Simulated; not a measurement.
# HoNb3I: a trial structure relaxed, part 2 of 3

Aim: relax a trial structure of HoNb3I and see where it ends.

DFT PBE, scalar-relativistic, plane waves, PAW; 4f electrons in the core of a trivalent norm-conserving potential.

**4. Spin check on a coarse mesh**

Contents of input.yaml:

```yaml
crystal:
  lattice:
    - [5.0522024096, 0.0, 0.0]
    - [0.0, 5.0522024096, 0.0]
    - [0.0, 0.0, 5.0522024096]
  atoms:
    - { symbol: Ho, position: [0.5, 0.5, 0.5] }
    - { symbol: Nb, position: [0.0, 0.0, 0.5], spin: 1.0 }
    - { symbol: Nb, position: [0.5, 0.0, 0.0], spin: 1.0 }
    - { symbol: Nb, position: [0.0, 0.5, 0.0], spin: 1.0 }
    - { symbol: I, position: [0.0, 0.0, 0.0] }
basis:
  ecutwfc: 690
kpoints:
  mp_grid: { grid: [4, 4, 4] }
hamiltonian:
  xc: pbe
  pseudopotentials:
    kind: paw
    paw: { Ho: "pseudopotentials/pbe/nc/lanthanide_3plus/Ho.nc.paw" }
scf:
  occupations: { method: gaussian, width: 0.1 }
  lower_state_search: "off"
output:
  forces: true
  stress: true
  eigenvalues: true
  populations: true
magnetization:
  spin_polarized: true
```

On the command line:

```sh
$ dft run input.yaml --threads 1 --pin off --max-ram 2560MiB --backend cpu --events-out ev --progress --plain --runs-dir out
```

Log, cut to the lines that bear on the results:

```text
[...]
SCF converged after 16 iterations
Magnetization: -0.0000 μB (33.5000 up, 33.5000 down)
Absolute magnetization: 0.0000 μB (∫|ρ↑−ρ↓|, with the PAW one-centre terms)
Spin contamination: 0.0000 ħ² per cell (⟨S²⟩ above its minimum at these occupations)
[...]
        0.000000       0.050296       0.000000
       -0.000000       0.000000       0.050296
  P = ⅓ Tr σ = 0.0503 GPa (0.503 kbar)
--- Band table (eV; the first three rows and the last of 20) ---
[...]
--- Löwdin populations: 5 sites ---
  site symbol       q [e]    m [muB]
     0     Ho     10.6452    -0.0000
     1     Nb     13.2836    -0.0000
     2     Nb     13.2836    -0.0000
     3     Nb     13.2836    -0.0000
     4      I     15.8656     0.0000
  spilling = 0.009530 (of n_electrons = 67.000000)
```

Run time: 31 s. Hardware: 1 thread of Arm Neoverse V1, shared host; peak memory 0.58 GiB.

By site:

| atom | Löwdin electrons |
| --- | --- |
| Ho1 | 10.65 |
| Nb2 | 13.28 |
| Nb3 | 13.28 |
| Nb4 | 13.28 |
| I5 | 15.87 |

The Löwdin counts miss 0.64 of the 67 electrons, which the atomic orbitals do not span, so they are no charges.

The same cell is solved with trial moments on Nb. The largest site moment that stays is 0.00 μB and the cell's total 0.00 μB. The workflow keeps spin only above 0.25 μB on a site, so the next run goes without spin.

**5. Relaxation on the finer mesh**

The end of the coarse run is made exact in the group found at a tolerance of 0.06 Å and reduced to its primitive cell.

Contents of input.yaml:

```yaml
crystal:
  lattice:
    - [5.0522024096, 0.0, 0.0]
    - [0.0, 5.0522024096, 0.0]
    - [0.0, 0.0, 5.0522024096]
  atoms:
    - { symbol: Ho, position: [0.5, 0.5, 0.5] }
    - { symbol: Nb, position: [0.0, 0.0, 0.5] }
    - { symbol: Nb, position: [0.5, 0.0, 0.0] }
    - { symbol: Nb, position: [0.0, 0.5, 0.0] }
    - { symbol: I, position: [0.0, 0.0, 0.0] }
basis:
  ecutwfc: 690
kpoints:
  mp_grid: { grid: [8, 8, 8] }
hamiltonian:
  xc: pbe
  pseudopotentials:
    kind: paw
    paw: { Ho: "pseudopotentials/pbe/nc/lanthanide_3plus/Ho.nc.paw" }
scf:
  occupations: { method: gaussian, width: 0.1 }
output:
  forces: true
  stress: true
  eigenvalues: true
  write_density: true
  write_potential: true
  elf: true
  volumetric_format: npy
relax:
  adjacent_minimum: "off"
  f_tol: 0.01
  max_steps: 80
  cell: { stress_tol: 0.05 }
```

On the command line:

```sh
$ dft run input.yaml --threads 1 --pin off --max-ram 2560MiB --backend cpu --events-out ev --progress --plain --runs-dir out
```

Log:

```text
Warning: RAYON_NUM_THREADS=1 ignored (pool sized by the plan → 1); use --threads N
Ho: read from a norm-conserving record beside PAW files; such a site has no one-centre terms, and under a hybrid no exact exchange with its core (scaled_semilocal), whatever hamiltonian.pseudopotentials.frozen_core_exchange says
[... 10 set-up lines as earlier in the session ...]
Crystal: 5 atoms, lattice volume = 128.956 Å³
Basis set: ecut = 690 eV, 5377 PW (Γ), exchange–correlation on 90×90×90 points (8 copies of the dense FFT grid, shifted against one another)
Bands: 41, of which v1, the nominal top of the filled ones, is band 34 counted from 1 (33 counted from 0)
[... 1 set-up line as earlier in the session ...]
Space group: Pm-3m (ITA 221), of the structure as read, at distance tolerance 5.1e-5 Å
k-points: 35 of 512
[... 9 set-up lines as earlier in the session ...]
SCF iter   1: F=—  HF=-22372.200105 eV  |F-HF|=—  |Δ(HF+E_count)|=         —  Δρ=8.65e-2  dr2=3.82e1  ethr=3.10e-3  ⟨swp⟩=5.5  Hψ=5967  notcnv=0
preconditioner: auto → Kerker (q_TF=auto, 2.446 Å⁻¹)  [metal: Δε(μ)=0.041 eV  Ē_g=4.556 eV  σ=0.100 eV  W_gap=0.22  n_scr=26 (ndim 8)  ℏωp=16.3 eV  f_vac=0.000  D(μ)=5.15/eV (n_scr^D=32)]
SCF iter   2: F=—  HF=-22367.013194 eV  |F-HF|=—  |Δ(HF+E_count)|=    5.19e0  Δρ=4.02e-2  dr2=7.28e0  ethr=3.10e-3  ⟨swp⟩=3.8  Hψ=3161  notcnv=0  defer=53
SCF iter   3: F=—  HF=-22365.329649 eV  |F-HF|=—  |Δ(HF+E_count)|=    1.68e0  Δρ=1.40e-2  dr2=8.66e-1  ethr=3.10e-3  ⟨swp⟩=3.3  Hψ=2482  notcnv=0  defer=53
SCF iter   4: F=—  HF=-22365.103763 eV  |F-HF|=—  |Δ(HF+E_count)|=   2.26e-1  Δρ=3.13e-3  dr2=1.28e-2  ethr=1.29e-3  ⟨swp⟩=2.8  Hψ=2628  notcnv=0  defer=61
SCF iter   5: F=—  HF=-22365.099636 eV  |F-HF|=—  |Δ(HF+E_count)|=   4.13e-3  Δρ=1.04e-3  dr2=2.59e-3  ethr=1.91e-5  ⟨swp⟩=2.3  Hψ=2495  notcnv=0  defer=61
SCF iter   6: F=—  HF=-22365.099083 eV  |F-HF|=—  |Δ(HF+E_count)|=   5.54e-4  Δρ=3.19e-4  dr2=1.95e-4  ethr=3.86e-6  ⟨swp⟩=2.3  Hψ=1966  notcnv=0  defer=61
SCF iter   7: F=—  HF=-22365.099080 eV  |F-HF|=—  |Δ(HF+E_count)|=   3.05e-6  Δρ=7.63e-5  dr2=9.53e-6  ethr=2.92e-7  ⟨swp⟩=2.3  Hψ=2272  notcnv=0  defer=61
SCF iter   8: F=—  HF=-22365.099004 eV  |F-HF|=—  |Δ(HF+E_count)|=   7.59e-5  Δρ=1.66e-5  dr2=2.94e-7  ethr=1.42e-8  ⟨swp⟩=2.2  Hψ=2426  notcnv=0  defer=61
SCF iter   9: F=-22365.099004 eV  HF=-22365.099004 eV  |F-HF|=4.00e-11  |Δ(HF+E_count)|=   1.03e-7  Δρ=4.05e-6  dr2=2.01e-8  ethr=1.49e-10  ⟨swp⟩=21.5  Hψ=13806  notcnv=0
SCF 1 converged in 9 iterations: F = -22365.099004 eV  dr2 = 2.01e-8
relax step   1: F+E_penalty+E_count = -22365.09900407 eV  Δ(F+E_penalty+E_count) = +0.000e0 eV  max|allowed force component| = 7.415e-29 eV/Å  Δτ_max = 0.0000 Å  P = +0.093 GPa  Ω = 128.956 Å³  (9 SCF iters, dr2 threshold 1.00e-7 eV, accepted)
Crystal: 5 atoms, lattice volume = 129.185 Å³
[... 2 set-up lines as earlier in the session ...]
iter 1 solved again at ethr=8.48e-8 eV; its pass at ethr=3.10e-3 eV (dr2=5.68e-5 eV) is discarded
SCF iter   1: F=—  HF=-22365.099103 eV  |F-HF|=—  |Δ(HF+E_count)|=         —  Δρ=1.08e-4  dr2=6.16e-5  ethr=8.48e-8  ⟨swp⟩=3.1  Hψ=7683  notcnv=0
preconditioner: auto → Kerker (q_TF=auto, 2.446 Å⁻¹)  [metal: Δε(μ)=0.010 eV  Ē_g=4.993 eV  σ=0.100 eV  W_gap=0.06  n_scr=26 (ndim 8)  ℏωp=16.3 eV  f_vac=0.000  D(μ)=7.20/eV (n_scr^D=80)]
SCF iter   2: F=—  HF=-22365.099093 eV  |F-HF|=—  |Δ(HF+E_count)|=   1.04e-5  Δρ=5.96e-5  dr2=1.74e-5  ethr=8.48e-8  ⟨swp⟩=1.9  Hψ=1541  notcnv=0
SCF iter   3: F=—  HF=-22365.099006 eV  |F-HF|=—  |Δ(HF+E_count)|=   8.68e-5  Δρ=1.11e-5  dr2=2.22e-7  ethr=2.59e-8  ⟨swp⟩=2.1  Hψ=2068  notcnv=0
SCF iter   4: F=—  HF=-22365.099006 eV  |F-HF|=—  |Δ(HF+E_count)|=   2.71e-8  Δρ=3.37e-6  dr2=3.80e-8  ethr=3.31e-10  ⟨swp⟩=3.1  Hψ=2849  notcnv=0
iter 5 did not close the SCF: its close was put off for the readings that it lacked (scf_convergence_deferred on its scf_iter line)
SCF iter   5: F=-22365.099006 eV  HF=-22365.099006 eV  |F-HF|=3.05e-9  |Δ(HF+E_count)|=   3.27e-9  Δρ=1.22e-6  dr2=4.25e-9  ethr=5.67e-11  ⟨swp⟩=2.0  Hψ=1966  notcnv=0
SCF iter   6: F=-22365.099006 eV  HF=-22365.099006 eV  |F-HF|=7.64e-11  |Δ(HF+E_count)|=  6.88e-10  Δρ=3.13e-7  dr2=2.02e-10  ethr=6.35e-12  ⟨swp⟩=8.0  Hψ=9982  notcnv=0
SCF 2 converged in 6 iterations: F = -22365.099006 eV  dr2 = 2.02e-10
relax step   2: F+E_penalty+E_count = -22365.09900606 eV  Δ(F+E_penalty+E_count) = -1.987e-6 eV  max|allowed force component| = 1.778e-29 eV/Å  Δτ_max = 0.0000 Å  P = -0.085 GPa  Ω = 129.185 Å³  energy of the carried Pulay correction = -3.257e-6 eV  (6 SCF iters, dr2 threshold 2.15e-8 eV, accepted)
Crystal: 5 atoms, lattice volume = 129.075 Å³
iter 1 solved again at ethr=1.91e-8 eV; its pass at ethr=3.10e-3 eV (dr2=1.28e-5 eV) is discarded
SCF iter   1: F=—  HF=-22365.099038 eV  |F-HF|=—  |Δ(HF+E_count)|=         —  Δρ=5.17e-5  dr2=1.39e-5  ethr=1.91e-8  ⟨swp⟩=3.2  Hψ=7755  notcnv=0
preconditioner: auto → Kerker (q_TF=auto, 2.446 Å⁻¹)  [metal: Δε(μ)=0.010 eV  Ē_g=4.995 eV  σ=0.100 eV  W_gap=0.06  n_scr=26 (ndim 8)  ℏωp=16.3 eV  f_vac=0.000  D(μ)=7.18/eV (n_scr^D=80)]
SCF iter   2: F=—  HF=-22365.099038 eV  |F-HF|=—  |Δ(HF+E_count)|=   2.51e-7  Δρ=2.84e-5  dr2=3.92e-6  ethr=1.91e-8  ⟨swp⟩=2.0  Hψ=1563  notcnv=0
SCF iter   3: F=—  HF=-22365.099037 eV  |F-HF|=—  |Δ(HF+E_count)|=   7.11e-7  Δρ=5.34e-6  dr2=4.79e-8  ethr=5.86e-9  ⟨swp⟩=2.1  Hψ=2036  notcnv=0
iter 4 did not close the SCF: its close was put off for the readings that it lacked (scf_convergence_deferred on its scf_iter line)
SCF iter   4: F=-22365.099037 eV  HF=-22365.099037 eV  |F-HF|=5.70e-9  |Δ(HF+E_count)|=   4.41e-9  Δρ=1.61e-6  dr2=8.73e-9  ethr=7.14e-11  ⟨swp⟩=3.3  Hψ=3013  notcnv=0
iter 5 did not close the SCF: its close was put off for the readings that it lacked (scf_convergence_deferred on its scf_iter line)
SCF iter   5: F=-22365.099037 eV  HF=-22365.099037 eV  |F-HF|=7.46e-10  |Δ(HF+E_count)|=  8.37e-10  Δρ=5.99e-7  dr2=1.02e-9  ethr=1.30e-11  ⟨swp⟩=2.0  Hψ=1945  notcnv=0
SCF iter   6: F=-22365.099037 eV  HF=-22365.099037 eV  |F-HF|=1.46e-11  |Δ(HF+E_count)|=  1.67e-10  Δρ=1.48e-7  dr2=4.28e-11  ethr=1.53e-12  ⟨swp⟩=7.2  Hψ=9159  notcnv=0
SCF 3 converged in 6 iterations: F = -22365.099037 eV  dr2 = 4.28e-11
relax step   3: F+E_penalty+E_count = -22365.09903684 eV  Δ(F+E_penalty+E_count) = -3.078e-5 eV  max|allowed force component| = 8.677e-29 eV/Å  Δτ_max = 0.0000 Å  P = -0.000 GPa  Ω = 129.075 Å³  energy of the carried Pulay correction = -1.697e-6 eV  (6 SCF iters, accepted)
[... 1 set-up line as earlier in the session ...]
iter 1 solved again at ethr=1.87e-7 eV; its pass at ethr=3.10e-3 eV (dr2=1.25e-4 eV) is discarded
SCF iter   1: F=—  HF=-22365.099123 eV  |F-HF|=—  |Δ(HF+E_count)|=         —  Δρ=7.26e-7  dr2=5.07e-10  ethr=1.87e-7  ⟨swp⟩=4.5  Hψ=11719  notcnv=0
eigensolver tolerance schedule: the retry pair's looser diagonalisation over-reported the residual by 246858.33 of it (diagonalisation noise at an unbounded share of the residual, at the tolerance the schedule requests for it); recorded, not acted on — ethr = c·dr2/N_el stays at c = 1.0e-1
SCF iter   2: F=—  HF=-22365.099039 eV  |F-HF|=—  |Δ(HF+E_count)|=   8.39e-5  Δρ=3.54e-7  dr2=1.48e-10  ethr=1.00e-12  ⟨swp⟩=5.5  Hψ=5459  notcnv=0
SCF iter   3: F=—  HF=-22365.099039 eV  |F-HF|=—  |Δ(HF+E_count)|=  1.46e-11  Δρ=2.57e-7  dr2=7.64e-11  ethr=1.00e-12  ⟨swp⟩=1.0  Hψ=1435  notcnv=0
iter 4 did not close the SCF: its close was put off for the readings that it lacked (scf_convergence_deferred on its scf_iter line)
SCF iter   4: F=-22365.099039 eV  HF=-22365.099039 eV  |F-HF|=1.46e-11  |Δ(HF+E_count)|=    0.00e0  Δρ=1.24e-7  dr2=1.85e-11  ethr=1.00e-12  ⟨swp⟩=1.2  Hψ=1558  notcnv=0
iter 5 did not close the SCF: its close was put off for the readings that it lacked (scf_convergence_deferred on its scf_iter line)
SCF iter   5: F=-22365.099039 eV  HF=-22365.099039 eV  |F-HF|=1.46e-11  |Δ(HF+E_count)|=    0.00e0  Δρ=1.07e-7  dr2=1.46e-11  ethr=1.00e-12  ⟨swp⟩=1.1  Hψ=1439  notcnv=0
iter 6 did not close the SCF: its close was put off for the readings that it lacked (scf_convergence_deferred on its scf_iter line)
SCF iter   6: F=-22365.099039 eV  HF=-22365.099039 eV  |F-HF|=7.28e-12  |Δ(HF+E_count)|=  1.46e-11  Δρ=6.81e-8  dr2=5.50e-12  ethr=1.00e-12  ⟨swp⟩=1.2  Hψ=1454  notcnv=0
iter 7 did not close the SCF: its close was put off for the readings that it lacked (scf_convergence_deferred on its scf_iter line)
SCF iter   7: F=-22365.099039 eV  HF=-22365.099039 eV  |F-HF|=0.00e0  |Δ(HF+E_count)|=  7.28e-12  Δρ=2.52e-8  dr2=7.91e-13  ethr=1.00e-12  ⟨swp⟩=1.3  Hψ=1450  notcnv=0
SCF iter   8: F=-22365.099039 eV  HF=-22365.099039 eV  |F-HF|=3.64e-12  |Δ(HF+E_count)|=  3.64e-12  Δρ=7.75e-9  dr2=5.37e-14  ethr=1.00e-12  ⟨swp⟩=6.6  Hψ=7068  notcnv=0
SCF 4 converged in 8 iterations: F = -22365.099039 eV  dr2 = 5.37e-14
relax step   4: F+E_penalty+E_count = -22365.09903872 eV  Δ(F+E_penalty+E_count) = -1.880e-6 eV  max|allowed force component| = 1.027e-28 eV/Å  Δτ_max = 0.0000 Å  P = -0.000 GPa  Ω = 129.075 Å³  stress off target by 7.44e-5 GPa  SCF on the basis re-selected at this cell (its energy is not comparable with the rows above)  (8 SCF iters)
basis re-selected at this cell: Δ(F+E_penalty+E_count) = -1.880e-6 eV, ΔP = +0.000 GPa vs the last step (what re-selecting the basis moved, of the pressure what is left beyond the Pulay correction that the steps carried, after the strain that the cell walked since its last selection, with what the two solves' SCF thresholds leave and, on support functions, any second-order correction that the steps lacked; it is no measure of the basis error at this ecutwfc). This SCF's stress stands 7.44e-5 GPa from its target on what of the cell is left free (relax.cell.stress_tol is 5.00e-2 GPa) and its largest allowed force component is 1.03e-28 eV/Å (relax.f_tol is 1.00e-2 eV/Å): within both
SCF converged after 8 iterations
Free energy (F): -22365.099039 eV
Harris-Foulkes:  -22365.099039 eV  (|F-HF|=3.64e-12)
Internal energy: -22365.063120 eV  (E = F + TS)
E sigma→0 (E₀):  -22365.081079 eV
Entropy (-TS):   -0.035919 eV (-7.184 meV/atom)
Fermi energy:    12.353765 eV
--- Per-component energies (eV) ---
  E_band       = -874.793660
  E_kinetic    = 1660.634551
  E_local      = -5794.398110  (includes V_loc(G=0)·N_el)
  E_nonlocal   = 289.709934
  E_hartree    = 2337.647937
  E_xc         = -950.184791
  E_vxc        = -963.669850  (∫ρ·V_xc dr)
  E_paw        = -14039.764253  (= ΣΔE_a)
  E_vpaw       = -742.366034  (= ΣTr[D̂ρ^β])
  E_aug_tail   = -0.000015  (compensation charges beyond the density's cutoff)
  E_ewald      = -5868.708373
  E_smearing   = -0.035919  (= −TS)
  E_closure    = -0.000000  (closes the sum)
  Σ components = -22365.099039   (vs F -22365.099039, Δ=0.00e0)
--- Forces (eV/Å), atoms counted from 1 ---
  atom   1  Ho     0.00000000     0.00000000     0.00000000
  atom   2  Nb     0.00000000     0.00000000     0.00000000
  atom   3  Nb     0.00000000    -0.00000000    -0.00000000
  atom   4  Nb    -0.00000000     0.00000000    -0.00000000
  atom   5  I      0.00000000     0.00000000    -0.00000000
  max |Σ_I F_I| component: 2.44e-28 eV/Å
--- Stress (GPa, compression-positive) ---
       -0.000074      -0.000000      -0.000000
       -0.000000      -0.000074      -0.000000
       -0.000000      -0.000000      -0.000074
  P = ⅓ Tr σ = -0.0001 GPa (-0.001 kbar)
--- Band table (eV; the first three rows and the last of 35) ---
  k-point 0: bands = ["-42.6439", "-42.6257", "-42.6257", "-37.0570", "-35.3441", "-35.3441", "-35.2813", "-35.2813", "-35.2813", "-18.9959", "-18.9959", "-18.9959", "-18.6427", "-18.6427", "-18.6427", "-18.6397", "-18.6397", "-18.6397", "-11.7734", "-11.7734", "-11.7734", "-4.1813", "7.2361", "7.2361", "7.2361", "8.2574", "9.9093", "9.9093", "9.9093", "10.4519", "10.4519", "12.1642", "12.1642", "12.6290", "12.6290", "12.6290", "14.5991", "14.5991", "14.5991", "14.7823", "15.7588"]
  k-point 1: bands = ["-42.6431", "-42.6260", "-42.6257", "-37.0570", "-35.3458", "-35.3441", "-35.2813", "-35.2813", "-35.2813", "-18.9944", "-18.9944", "-18.9925", "-18.6457", "-18.6433", "-18.6433", "-18.6403", "-18.6403", "-18.6399", "-11.7748", "-11.7736", "-11.7736", "-4.1169", "6.7668", "7.1596", "7.1596", "8.4149", "9.9484", "10.0566", "10.0566", "10.5213", "10.5492", "12.1727", "12.4136", "12.5398", "12.6868", "12.6868", "14.4635", "14.4635", "14.5995", "14.6475", "15.5541"]
  k-point 2: bands = ["-42.6411", "-42.6266", "-42.6257", "-37.0570", "-35.3499", "-35.3441", "-35.2814", "-35.2814", "-35.2813", "-18.9908", "-18.9908", "-18.9841", "-18.6533", "-18.6457", "-18.6457", "-18.6408", "-18.6408", "-18.6404", "-11.7780", "-11.7742", "-11.7742", "-3.9537", "5.8863", "6.9972", "6.9972", "8.7736", "10.0526", "10.4080", "10.4080", "10.5901", "10.8213", "12.1933", "12.3196", "12.6706", "12.8497", "12.8497", "14.1378", "14.1378", "14.2526", "14.6002", "15.1118"]
  k-point 34: bands = ["-42.6278", "-42.6278", "-42.6278", "-37.0569", "-35.3616", "-35.3616", "-35.2815", "-35.2815", "-35.2815", "-19.2388", "-18.8313", "-18.8313", "-18.7099", "-18.7099", "-18.7099", "-18.5920", "-18.5920", "-18.5920", "-11.7771", "-11.7771", "-11.7771", "-2.6628", "4.5143", "4.5143", "4.5143", "10.0421", "11.0226", "11.0226", "11.0226", "12.0399", "12.0399", "12.0399", "12.4455", "12.4455", "12.4455", "13.1922", "13.1922", "14.4792", "14.4792", "14.4792", "14.8201"]
--- Relaxed structure (3 steps of the walk, 3 accepted, 1 SCFs on fresh bases) ---
  F+E_penalty+E_count = -22365.09903872 eV   max|allowed force component| = 1.027e-28 eV/Å   (the final SCF, on the basis selected at the relaxed cell)
  cell:  # Å, volume = 129.0754 Å³
    - [5.053759205210216, -2.808647835564719e-34, 4.81482486096809e-35]
    - [-3.0493890786131233e-34, 5.053759205210216, 8.024708101613482e-36]
    - [4.81482486096809e-35, 8.024708101613482e-36, 5.053759205210216]
  atoms:
    - { symbol: Ho, position: [0.5000000000000001, 0.5000000000000001, 0.5000000000000001] }
    - { symbol: Nb, position: [-1.3818718021237895e-35, -6.115179813974548e-36, 0.5000000000000001] }
    - { symbol: Nb, position: [0.5000000000000001, 1.0562583315016997e-35, -7.147612769791508e-37] }
    - { symbol: Nb, position: [-2.0966330790682713e-35, 0.5000000000000001, -7.147612769675946e-37] }
    - { symbol: I, position: [2.4301883416047636e-35, -4.526821420666679e-36, 4.844493099426485e-36] }
```

Wall time 2 min (1 thread of Arm Neoverse V1, shared host); peak memory 0.6 GiB.

Step by step:

| step | energy from step 1 (eV/cell) | largest force component (eV/Å) | pressure (GPa) | volume (Å³) |
| --- | --- | --- | --- | --- |
| 1 | 0.0000 | 0.0000 | 0.09 | 128.96 |
| 2 | 0.0000 | 0.0000 | -0.09 | 129.19 |
| 3 | 0.0000 | 0.0000 | 0.00 | 129.08 |
| 4 | 0.0000 | 0.0000 | 0.00 | 129.08 |

Step 1 is the start. Step 4 repeats the geometry before it on a plane-wave basis chosen anew for that cell, so its energy need not be comparable with the rows above.

|  | before | after | change |
| --- | --- | --- | --- |
| a (Å) | 5.052 | 5.054 | 0.0 % |
| b (Å) | 5.052 | 5.054 | 0.0 % |
| c (Å) | 5.052 | 5.054 | 0.0 % |
| volume (Å³/atom) | 25.79 | 25.82 | +0.1 % |
| shortest distance (Å) | 2.526 | 2.527 | 0.0 % |
| space group (0.01 Å) | Pm-3m | Pm-3m | same |

The run keeps the 48 symmetry operations of the start, so it could not have lowered the symmetry.

Density in a lattice plane of the grid's cell (edges 5.05 and 5.05 Å, at 0.000 of the third edge), which holds Nb and I.

Ten even steps from '0' (0.07 e/Å³) to '9' (19.19 e/Å³):
```
763100000122222100000136
321000000011211000000012
000000000000000000000000
000000000000000000000000
000000000000000000000000
000000000000000000000000
100000000000000000000000
221000000000000000000012
222100000000000000000122
222100000000000000000122
222100000000000000000122
221000000000000000000012
100000000000000000000000
000000000000000000000000
000000000000000000000000
000000000000000000000000
000000000000000000000000
321000000011211000000012
763100000122222100000136
985100000122222100000158
```
Columns run along the first of these edges and rows up along the second, over one cell in 24 and 20 even steps from the bottom left corner. Atoms in the plane (fractional): Nb at (1.00, 0.50), Nb at (0.50, 1.00), I at (0.00, 0.00).

ELF in the same plane.

Ten even steps from ' ' (0.05) to '@' (0.76):
```
::::--**####==--**@@@@**==**@@@@**--==####**--::
--==++####**==::==##@@@@@@@@@@##==::==**####++==
##########**==::::--**%%@@%%**--::::==**########
########**++==::....::======::....::==++**######
==============----::::::::::::::----============
==--::::..::--======----------======--::..::::--
%%%%**--::..::==++++++======++++++==::..::--**%%
@@@@@@##==::::--++++++++++++++++++--::::==##@@@@
==**@@@@**--::--==++++++++++++++==--::--**@@@@**
  --%%@@##==::::==++++++++++++++==::::==##@@%%--
==**@@@@**--::--==++++++++++++++==--::--**@@@@**
@@@@@@##==::::--++++++++++++++++++--::::==##@@@@
%%%%**--::..::==++++++======++++++==::..::--**%%
==--::::..::--======----------======--::..::::--
==============----::::::::::::::----============
########**++==::....::======::....::==++**######
##########**==::::--**%%@@%%**--::::==**########
--==++####**==::==##@@@@@@@@@@##==::==**####++==
::::--**####==--**@@@@**==**@@@@**--==####**--::
@@::::++####====##@@%%--  --%%@@##====####++::::
```
Columns run along the first of these edges and rows up along the second, over one cell in 24 and 20 even steps from the bottom left corner. Atoms in the plane (fractional): Nb at (1.00, 0.50), Nb at (0.50, 1.00), I at (0.00, 0.00).

Both are smooth fields of the valence electrons: close to the nuclei they are not physical.

The highest ELF values outside the cores: 0.60 in the shell around I, 1.0 Å from I; 0.59 beside I, off the lines to its neighbours, 1.2 Å from I; 0.48 between the atoms, 2.0 Å from Nb.

[end of part 2 of 3]
